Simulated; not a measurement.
# C₃H₇ClGe: a spread of methods and bases, part 2 of 2

Gaussian basis; the settings change from run to run. The steps go on from the part before.

## 9. B97M-V/aug-pcseg-2

Options: coordinates scaled by 0.96, a point charge of -1.00 e beside it.

in.yaml reads:

```yaml
crystal:
  periodic: [false, false, false]
  atoms:
    - {symbol: C, position_ang: [-0.626586, 0.340368, 1.067992]}
    - {symbol: C, position_ang: [-0.109741, -0.582973, 0.059873]}
    - {symbol: C, position_ang: [1.203281, -0.173059, -0.439483]}
    - {symbol: Ge, position_ang: [-1.335489, -0.834057, -1.404728]}
    - {symbol: Cl, position_ang: [-1.410673, 1.177156, -2.046751]}
    - {symbol: H, position_ang: [-0.735536, 1.305173, 0.670917]}
    - {symbol: H, position_ang: [0.031473, 0.403749, 1.886320]}
    - {symbol: H, position_ang: [-1.561186, 0.042960, 1.445099]}
    - {symbol: H, position_ang: [-0.028794, -1.545428, 0.483481]}
    - {symbol: H, position_ang: [1.902955, -0.132122, 0.344883]}
    - {symbol: H, position_ang: [1.587883, -0.835011, -1.160043]}
    - {symbol: H, position_ang: [1.156236, 0.780346, -0.874921]}
basis:
  gaussian: {orbitals: aug-pcseg-2, point_charges: [{charge: -1.00, position_ang: [5.943, 0.342, 0.778]}]}
hamiltonian: {xc: {name: B97M-V}}
output: {forces: true}
```

On the command line:

```bash
> dft run in.yaml --threads 4 --pin off --events-out ev --progress --plain --max-ram 11315MiB
```

Log, cut to the lines that bear on the results:

```text
Functional definition: B97M-V
  name "B97M-V"
  cite "Mardirossian & Head-Gordon, J. Chem. Phys. 142, 074111 (2015) doi:10.1063/1.4907719"
  cite "Becke, J. Chem. Phys. 107, 8554 (1997) doi:10.1063/1.475007"
  cite "Vydrov & Van Voorhis, J. Chem. Phys. 133, 244103 (2010) doi:10.1063/1.3521275"
  # Of w^i u^j: cxij and so on, Table III.
[...]
  gx(w, u) = cx00 + cx01*u + cx02*u^2 + (cx10 + cx11*u)*w
  gss(w, u) = css00 + css02*u^2 + css10*w + (css32*w^3 + css42*w^4)*u^2
  gos(w, u) = cos00 + cos01*u + cos03*u^3 + cos10*w + cos32*w^3*u^2
[...]
      + integral(e_c_pw_mod_opposite_spin*gos(b97_w_opposite, b97_u_opposite)) + vv10(b, c)
1791 factors; their error is unknown
[...]
mean field -72255.19366531 eV, -2655.3293908708 hartree, gradient 3.4e-5 eV, S^2 0.000000; 0 other end points of the search recorded, 0 dependent functions left out
[...]
Atom 2 at     1.203281    -0.173059    -0.439483 Å, force     0.308729     0.008135    -0.138286 eV/Å
Atom 3 at    -1.335489    -0.834057    -1.404728 Å, force    -0.621085    -1.567107    -0.431509 eV/Å
Atom 4 at    -1.410673     1.177156    -2.046751 Å, force    -0.178744     1.474264    -0.587186 eV/Å
Atom 5 at    -0.735536     1.305173     0.670917 Å, force    -0.132803     1.350519    -0.463680 eV/Å
Atom 6 at     0.031473     0.403749     1.886320 Å, force     0.872577     0.135707     1.101959 eV/Å
Atom 7 at    -1.561186     0.042960     1.445099 Å, force    -1.333303    -0.347790     0.587282 eV/Å
Atom 8 at    -0.028794    -1.545428     0.483481 Å, force     0.101085    -1.330390     0.584169 eV/Å
Atom 9 at     1.902955    -0.132122     0.344883 Å, force     1.015751     0.071058     0.922810 eV/Å
Atom 10 at     1.587883    -0.835011    -1.160043 Å, force     0.633929    -0.838378    -0.963549 eV/Å
Atom 11 at     1.156236     0.780346    -0.874921 Å, force     0.041047     1.296577    -0.575907 eV/Å
Dipole moment:     0.473202    -0.203628     0.397833 e Å
```

Wall time 25 s (4 threads of Arm Neoverse V2, shared host); peak memory 1.1 GiB.

Largest force 1.740 eV/Å, dipole 3.13 D.

## 10. PBEsol/def2-mTZVPP

This run has charge -1, multiplicity 2, coordinates scaled by 1.05, high accuracy, the search for lower states set to full.

in.yaml reads:

```yaml
crystal:
  periodic: [false, false, false]
  atoms:
    - {symbol: C, position_ang: [-0.685329, 0.372277, 1.168116]}
    - {symbol: C, position_ang: [-0.120030, -0.637627, 0.065486]}
    - {symbol: C, position_ang: [1.316089, -0.189283, -0.480685]}
    - {symbol: Ge, position_ang: [-1.460691, -0.912250, -1.536421]}
    - {symbol: Cl, position_ang: [-1.542924, 1.287515, -2.238634]}
    - {symbol: H, position_ang: [-0.804492, 1.427533, 0.733815]}
    - {symbol: H, position_ang: [0.034424, 0.441600, 2.063163]}
    - {symbol: H, position_ang: [-1.707547, 0.046987, 1.580577]}
    - {symbol: H, position_ang: [-0.031493, -1.690312, 0.528807]}
    - {symbol: H, position_ang: [2.081357, -0.144508, 0.377216]}
    - {symbol: H, position_ang: [1.736747, -0.913293, -1.268797]}
    - {symbol: H, position_ang: [1.264633, 0.853504, -0.956945]}
basis:
  gaussian: {orbitals: def2-mTZVPP}
total_charge: -1
magnetization: {spin_polarized: true, initial_magnetization: 1}
hamiltonian: {xc: {name: PBEsol}}
accuracy: high
scf: {lower_state_search: full}
output: {forces: true}
```

Same command.

Log, cut to the lines that bear on the results:

```text
Functional definition: PBEsol
  name "PBEsol"
  cite "Perdew et al., Phys. Rev. Lett. 100, 136406 (2008) doi:10.1103/PhysRevLett.100.136406"
  cite "Perdew, Burke & Ernzerhof, Phys. Rev. Lett. 77, 3865 (1996) doi:10.1103/PhysRevLett.77.3865"
  parent pbesol
[...]
3330 factors; integrals over basis functions are off by at most 4.5e-8 eV
[...]
mean field -72176.80698935 eV, -2652.4487336616 hartree, gradient 2.4e-8 eV, S^2 0.752326; 3 other end points of the search recorded, 0 dependent functions left out
[...]
reference -72176.80699288 eV, -2652.4487337913 hartree; 38, 37 occupied and 117, 118 virtual orbitals, 3330 factors
Total energy: -72176.80699288 eV, -2652.4487337913 hartree
Atom 0 at    -0.685329     0.372277     1.168116 Å, force     0.433130    -0.252319    -0.101474 eV/Å
Atom 1 at    -0.120030    -0.637627     0.065486 Å, force     0.417678     0.457275     0.252857 eV/Å
Atom 2 at     1.316089    -0.189283    -0.480685 Å, force    -0.202290    -0.058739     0.482689 eV/Å
Atom 3 at    -1.460691    -0.912250    -1.536421 Å, force     0.093579    -0.570706     0.348181 eV/Å
Atom 4 at    -1.542924     1.287515    -2.238634 Å, force     0.076429     0.481710    -0.044820 eV/Å
Atom 5 at    -0.804492     1.427533     0.733815 Å, force     0.106975    -1.161133     0.325355 eV/Å
Atom 6 at     0.034424     0.441600     2.063163 Å, force    -0.649191     0.032649    -0.763379 eV/Å
Atom 7 at    -1.707547     0.046987     1.580577 Å, force     1.116909     0.264846    -0.605190 eV/Å
Atom 8 at    -0.031493    -1.690312     0.528807 Å, force    -0.058270     1.119433    -0.445816 eV/Å
Atom 9 at     2.081357    -0.144508     0.377216 Å, force    -0.604305     0.047989    -0.775119 eV/Å
Atom 10 at     1.736747    -0.913293    -1.268797 Å, force    -0.652410     0.757090     0.857987 eV/Å
Atom 11 at     1.264633     0.853504    -0.956945 Å, force    -0.078233    -1.118095     0.468731 eV/Å
Dipole moment:     0.340606    -0.146421     0.455894 e Å
```

Wall time 17 s (4 threads of Arm Neoverse V2, shared host); peak memory 0.73 GiB.

Largest force 1.317 eV/Å, ⟨S²⟩ 0.752.

## 11. The runs in one table

```tsv
level	charge	multiplicity	geometry	functions	energy (eV)	time
LC-wPBE/def2-TZVP	0	1	relaxed	220	-72255.467	3.1 s
wB97/STO-3G	0	1	relaxed	49	-71443.539	3.7 s
BHLYP/aug-cc-pVDZ	0	1	shaken	195	-72263.782	13 s
PBEsol/def2-SVPD	0	1	relaxed	181	-72161.901	2.1 s
RPBE/def2-TZVPP	0	1	relaxed	281	-72266.602	4 s
wB97X-V/def2-mTZVPP	0	1	scaled	155	-72759.292	4.8 s
SPW92/def2-SVPD	1	2	relaxed	181	-72088.374	2.3 s
B97M-V/aug-pcseg-2	0	1	scaled, point charge	408	-72255.194	25 s
PBEsol/def2-mTZVPP	-1	2	scaled	155	-72176.807	17 s
```

## 12. Results

The summary covers parts 1 to 2.

```
                                         quantity                     value
                                             runs                         9
                                         quickest   PBEsol/def2-SVPD, 2.1 s
                                          slowest  B97M-V/aug-pcseg-2, 25 s
spread of total energies, same state and geometry                  823.1 eV
                  dipole, same state and geometry            2.11 to 2.74 D
```

In words: Run time spans a factor of 12, from PBEsol/def2-SVPD to B97M-V/aug-pcseg-2. The jobs differ in tasks and options as well as level. The totals spread over 823 eV; they can't be compared across methods or bases. At the PBE0-D4/def2-TZVP geometry and in the same state, the sound runs without point charges leave forces up to 2.96 eV/Å (wB97/STO-3G), against 8.7 eV/Å where the atoms were moved. At that geometry and state the dipole changes by 30 % between the lowest and highest value.
